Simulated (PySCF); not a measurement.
# B2PLYP/STO-6G run of SnO (tin(ii) oxide)

Aim: the vertical singlet–triplet gap of SnO (tin(ii) oxide) at B2PLYP/STO-6G, from 2 runs. The job is set up through a Python script.

The calculation is run with PySCF 2.14.0.

15 further runs of the same task are left out: 6 that didn't finish, 9 set aside as unsound or not needed.

## (1) The molecule

SnO: 2 atoms, total charge 0, spin state singlet. SMILES: `[O]=[Sn]`. The coordinates come from a PBE0-D4/def2-TZVP relaxation.

Bond lengths: O1–Sn2 1.818 Å.

## (2) A single-point energy at B2PLYP/STO-6G

File job.py:

```python
from pyscf import gto, dft, mp

mol = gto.M(
    atom='''
O    0.000000   0.000000  -0.007080
Sn   0.000000   0.000000   1.810660
''',
    max_memory=1860,
    charge=0,
    verbose=4,
    basis='sto-6g',
)

myscf = dft.RKS(mol, xc='0.53*HF + 0.47*B88, 0.73*LYP')
myscf.grids.level = 5
myscf.conv_tol = 1e-10
myscf.kernel()
if not myscf.converged:
    myscf = myscf.newton().run(myscf.mo_coeff, myscf.mo_occ)

pt = mp.MP2(myscf, frozen=19).run()
e_tot = myscf.e_tot + 0.27 * pt.e_corr
print('PT2 part  %.8f' % (0.27 * pt.e_corr))
print('Final energy', e_tot)
```

Run with:

```sh
$ OMP_NUM_THREADS=1 python job.py
```

Standard output:

```text
PySCF version 2.14.0

[INPUT] num. atoms = 2
[INPUT] num. electrons = 58
[INPUT] charge = 0
[INPUT] spin (= nelec alpha-beta = 2S) = 0
[INPUT] symmetry False subgroup None
[INPUT] Mole.unit = angstrom
[INPUT] Symbol           X                Y                Z      unit          X                Y                Z       unit  Magmom
[INPUT]  1 O      0.000000000000   0.000000000000  -0.007080000000 AA    0.000000000000   0.000000000000  -0.013379260962 Bohr   0.0
[INPUT]  2 Sn     0.000000000000   0.000000000000   1.810660000000 AA    0.000000000000   0.000000000000   3.421651504705 Bohr   0.0

nuclear repulsion = 116.447283092191
number of shells = 14
number of NR pGTOs = 192
number of NR cGTOs = 32
basis = sto-6g
ecp = {}

******** <class 'pyscf.dft.rks.RKS'> ********
method = RKS
initial guess = minao
damping factor = 0
level_shift factor = 0
DIIS = <class 'pyscf.scf.diis.CDIIS'>
diis_start_cycle = 1
diis_space = 8
diis_damp = 0
SCF conv_tol = 1e-10
SCF conv_tol_grad = None
SCF max_cycles = 50
direct_scf = True
direct_scf_tol = 1e-13
XC library pyscf.dft.libxc version 7.0.0
    S. Lehtola, C. Steigemann, M. J.T. Oliveira, and M. A.L. Marques.,  SoftwareX 7, 1–5 (2018)
XC functionals = 0.53*HF + 0.47*B88, 0.73*LYP
    A. D. Becke.,  Phys. Rev. A 38, 3098 (1988)
    C. Lee, W. Yang, and R. G. Parr.,  Phys. Rev. B 37, 785 (1988)
    B. Miehlich, A. Savin, H. Stoll, and H. Preuss.,  Chem. Phys. Lett. 157, 200 (1989)
radial grids:
    Treutler-Ahlrichs [JCP 102, 346 (1995); DOI:10.1063/1.469408] (M4) radial grids

becke partition: Becke, JCP 88, 2547 (1988); DOI:10.1063/1.454033
pruning grids: <function nwchem_prune>
grids dens level: 5
symmetrized grids: False
atomic radii adjust function: <function treutler_atomic_radii_adjust>
small_rho_cutoff = 0
Set gradient conv threshold to 1e-05
Initial guess from minao.
tot grids = 89984
init E= -6056.38759082103
  HOMO = -0.574703058473803  LUMO = -0.350726228486648  gap/eV = 6.09472
cycle= 1 E= -6070.46747559252  delta_E= -14.1  |g|= 0.642  |ddm|= 2.07
  HOMO = 0.0443294723417165  LUMO = 0.288000314917176  gap/eV = 6.63062
cycle= 2 E= -6068.18093176301  delta_E= 2.29  |g|= 2.48  |ddm|= 3.65
  HOMO = -0.152127106827226  LUMO = 0.118904045023955  gap/eV = 7.37513
cycle= 3 E= -6070.66753635322  delta_E= -2.49  |g|= 0.082  |ddm|= 2.84
  HOMO = -0.164863869955935  LUMO = 0.12460771925346  gap/eV = 7.87692
cycle= 4 E= -6070.66900708684  delta_E= -0.00147  |g|= 0.0468  |ddm|= 0.0551
  HOMO = -0.165878151402418  LUMO = 0.122746433241547  gap/eV = 7.85387
cycle= 5 E= -6070.66960772736  delta_E= -0.000601  |g|= 0.0184  |ddm|= 0.0332
  HOMO = -0.166571311021316  LUMO = 0.122027529461719  gap/eV = 7.85317
cycle= 6 E= -6070.66971955233  delta_E= -0.000112  |g|= 0.00173  |ddm|= 0.0235
  HOMO = -0.166445022443721  LUMO = 0.122023933721858  gap/eV = 7.84964
cycle= 7 E= -6070.66972050753  delta_E= -9.55e-07  |g|= 0.000416  |ddm|= 0.00183
  HOMO = -0.166422562790217  LUMO = 0.122036866529015  gap/eV = 7.84938
cycle= 8 E= -6070.66972056599  delta_E= -5.85e-08  |g|= 6.42e-05  |ddm|= 0.000572
  HOMO = -0.166419863528898  LUMO = 0.122039132573079  gap/eV = 7.84937
cycle= 9 E= -6070.66972056736  delta_E= -1.37e-09  |g|= 6.54e-07  |ddm|= 8.19e-05
  HOMO = -0.166419895103871  LUMO = 0.122039159825174  gap/eV = 7.84937
cycle= 10 E= -6070.66972056736  delta_E= -3.64e-12  |g|= 1.7e-07  |ddm|= 9.88e-07
  HOMO = -0.166419907533307  LUMO = 0.12203913284288  gap/eV = 7.84937
Extra cycle  E= -6070.66972056736  delta_E= -1.82e-12  |g|= 4.78e-07  |ddm|= 7.54e-07
converged SCF energy = -6070.66972056736

******** <class 'pyscf.mp.mp2.RMP2'> ********
nocc = 10, nmo = 13
frozen orbitals 19
E(RMP2) = -6070.94273289159  E_corr = -0.273012324227104
E(SCS-RMP2) = -6070.9304096754  E_corr = -0.260689108038526
E_corr(same-spin) = -0.077221939654614
E_corr(oppo-spin) = -0.19579038457249
PT2 part  -0.07371333
Final energy -6070.743433894906
```

Wall time 4.5 s (1 thread of Arm Neoverse V1, shared host); peak memory 0.23 GiB.

## (3) The triplet, same level

File run.py:

```python
from pyscf import gto, dft, mp

mol = gto.M(
    atom='''
O      0.000000     0.000000    -0.007080
Sn     0.000000     0.000000     1.810660
''',
    max_memory=1860,
    verbose=3,
    spin=2,
    basis='sto-6g',
)

calc0 = dft.UKS(mol, xc='0.53*HF + 0.47*B88, 0.73*LYP')
calc0.grids.level = 5
calc0.conv_tol = 1e-10
calc0.kernel()
if not calc0.converged:
    calc0 = calc0.newton().run(calc0.mo_coeff, calc0.mo_occ)

pt = mp.MP2(calc0, frozen=19).run()
e_final = calc0.e_tot + 0.27 * pt.e_corr
print('PT2 part  %.8f' % (0.27 * pt.e_corr))
print(f'total energy: {e_final:.8f} hartree')
```

Run with:

```sh
$ OMP_NUM_THREADS=1 python run.py
```

Standard output:

```text
WARN: HOMO -0.350726228486614 >= LUMO -0.574703058473799

WARN: HOMO 0.162334576867914 >= LUMO 0.105092835100355

converged SCF energy = -6070.57471055757  <S^2> = 2.0226501  2S+1 = 3.0150622
E(UMP2) = -6070.69387711384  E_corr = -0.119166556268918
E(SCS-UMP2) = -6070.6836006563  E_corr = -0.108890098730701
PT2 part  -0.03217497
total energy: -6070.60688553 hartree
```

Wall time 8.4 s (1 thread of Arm Neoverse V1, shared host); peak memory 0.23 GiB.

## (4) What came out

Level: B2PLYP/STO-6G, 19 core orbitals frozen.

```
                                                         quantity           value
                                            singlet: total energy  -6070.74343 Eh
                                singlet: dipole moment (SCF part)          1.29 D
                       singlet: HOMO energy (SCF part's orbitals)        -4.53 eV
                       singlet: LUMO energy (SCF part's orbitals)         3.32 eV
                     singlet: HOMO–LUMO gap (SCF part's orbitals)         7.85 eV
                                            triplet: total energy  -6070.60689 Eh
                                triplet: dipole moment (SCF part)          1.28 D
triplet: HOMO energy (SCF part's orbitals) (highest over α and β)        -1.42 eV
 triplet: LUMO energy (SCF part's orbitals) (lowest over α and β)         1.34 eV
                                                    triplet: ⟨S²⟩           2.023
                 vertical energy of the triplet above the singlet        3.716 eV
```

At this shape the triplet lies 3.72 eV (359 kJ/mol) above the singlet. In a minimal basis such a difference can be off by several eV, whatever the method. Relativity is left out (singlet) although the molecule holds a heavy atom. Relativity is left out (triplet) although the molecule holds a heavy atom.
